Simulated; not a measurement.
# BaAg2As2: element swaps in one structure

Aim: put other elements on the sites of BaAg2As2 (Ag → Au, As → Bi; Ag → Li), relax each crystal within the symmetry of the start, and see how size, gap and stability follow.

Computed with an electronic-structure code (DFT PBEsol, scalar-relativistic, plane waves, PAW, unless a step's input says otherwise).

2 further runs of the same task are left out: 2 set aside as unsound or not needed. Runs told in other sessions of the task aren't counted.

## (1) The starting structure

The structure is tetragonal, space group I4/mmm (No. 139). Conventional cell: a = 4.485 Å, b = 4.485 Å, c = 11.204 Å, α = 90.00°, β = 90.00°, γ = 90.00°. Ba (site symmetry 4/mmm) has 8 As at 3.43 Å and 8 Ag at 3.59 Å in its first shell of neighbours. Ag (site symmetry -4m2) has 4 As at 2.69 Å in its first shell of neighbours. As (site symmetry 4mm) is surrounded by 1 As at 2.62 Å and 4 Ag at 2.69 Å and 4 Ba at 3.43 Å.

As a file:

```
Ba Ag As
1.0
    -2.24267    2.24267    5.60183
     2.24267   -2.24267    5.60183
     2.24267    2.24267   -5.60183
Ba Ag As
1 2 2
Direct
  0.00000 0.00000 0.00000
  0.75000 0.25000 0.50000
  0.25000 0.75000 0.50000
  0.38304 0.38304 0.00000
  0.61696 0.61696 0.00000
```

It is the result of an earlier relaxation at this level (volume 22.54 Å³/atom; gap on the mesh: none (metal)).

## (2) Ag → Au, As → Bi: the starting cell

The start of BaBi2Au2: fractional positions of relaxed BaAg2As2, cell scaled by 1.037, a guess from tabulated radii.

## (3) Probe: one point at the start (BaBi2Au2)

input.yaml reads:

```yaml
crystal:
  lattice:
    - [-2.3249734786, 2.3249734786, 5.8074184042]
    - [2.3249734786, -2.3249734786, 5.8074184042]
    - [2.3249734786, 2.3249734786, -5.8074184042]
  atoms:
    - { symbol: Ba, position: [0.0, 0.0, 0.0] }
    - { symbol: Au, position: [0.75, 0.25, 0.5] }
    - { symbol: Au, position: [0.25, 0.75, 0.5] }
    - { symbol: Bi, position: [0.3830408173, 0.3830408173, 0.0] }
    - { symbol: Bi, position: [0.6169591827, 0.6169591827, 0.0] }
basis:
  ecutwfc: 420
kpoints:
  mp_grid: { grid: [6, 6, 6] }
hamiltonian:
  xc: pbesol
scf:
  occupations: { method: gaussian, width: 0.1 }
output:
  forces: true
  stress: true
  eigenvalues: true
```

Started as:

```sh
dft run input.yaml --threads 1 --pin off --max-ram 2560MiB --backend cpu --events-out ev --progress --plain --runs-dir out
```

Output, shortened:

```text
Warning: RAYON_NUM_THREADS=1 ignored (pool sized by the plan → 1); use --threads N
[...]
Pseudopotentials: kind: paw
Pseudopotential: Ba, paw, valence charge 10, recommended cutoff 420 eV (normal), Ba.paw
Pseudopotential: Au, paw, valence charge 19, recommended cutoff 420 eV (normal), Au.paw
Pseudopotential: Bi, paw, valence charge 15, recommended cutoff 420 eV (normal), Bi.paw
Functional definition: PBEsol
[...]
Crystal: 5 atoms, lattice volume = 125.568 Å³
Basis set: ecut = 420 eV, 2427 PW (Γ), FFT grids on a1+a3, a2+a3, a3, exchange–correlation on 64×64×90 points (8 copies of the dense FFT grid, shifted against one another)
Bands: 47, of which v1, the nominal top of the filled ones, is band 39 counted from 1 (38 counted from 0)
[...]
SCF converged after 8 iterations
Free energy (F): -56362.189318 eV
[...]
E sigma→0 (E₀):  -56362.183073 eV
Entropy (-TS):   -0.012490 eV (-2.498 meV/atom)
Fermi energy:    15.013120 eV
[...]
--- Forces (eV/Å), atoms counted from 1 ---
  atom   1  Ba    -0.00000000     0.00000000     0.00000000
  atom   2  Au     0.00000000     0.00000000     0.00000000
  atom   3  Au     0.00000000     0.00000000     0.00000000
  atom   4  Bi     0.00000000    -0.00000000    -2.03929814
  atom   5  Bi    -0.00000000    -0.00000000     2.03929814
[...]
--- Stress (GPa, compression-positive) ---
        8.544838       0.000000       0.000000
        0.000000       8.544838       0.000000
       -0.000000      -0.000000      14.105036
  P = ⅓ Tr σ = 10.3982 GPa (103.982 kbar)
--- Band table (eV; the first three rows and the last of 30) ---
[...]
```

It took 5.4 s on 1 thread of Intel Xeon 6975P-C (Granite Rapids), shared host; peak memory 0.53 GiB.

Read-out: pressure 10.4 GPa, largest force 2.04 eV/Å, gap on this mesh none (metal). With stress or forces this large, a rough relaxation on a coarse mesh goes ahead of the careful one.

(Part 1 of 4 ends here.)
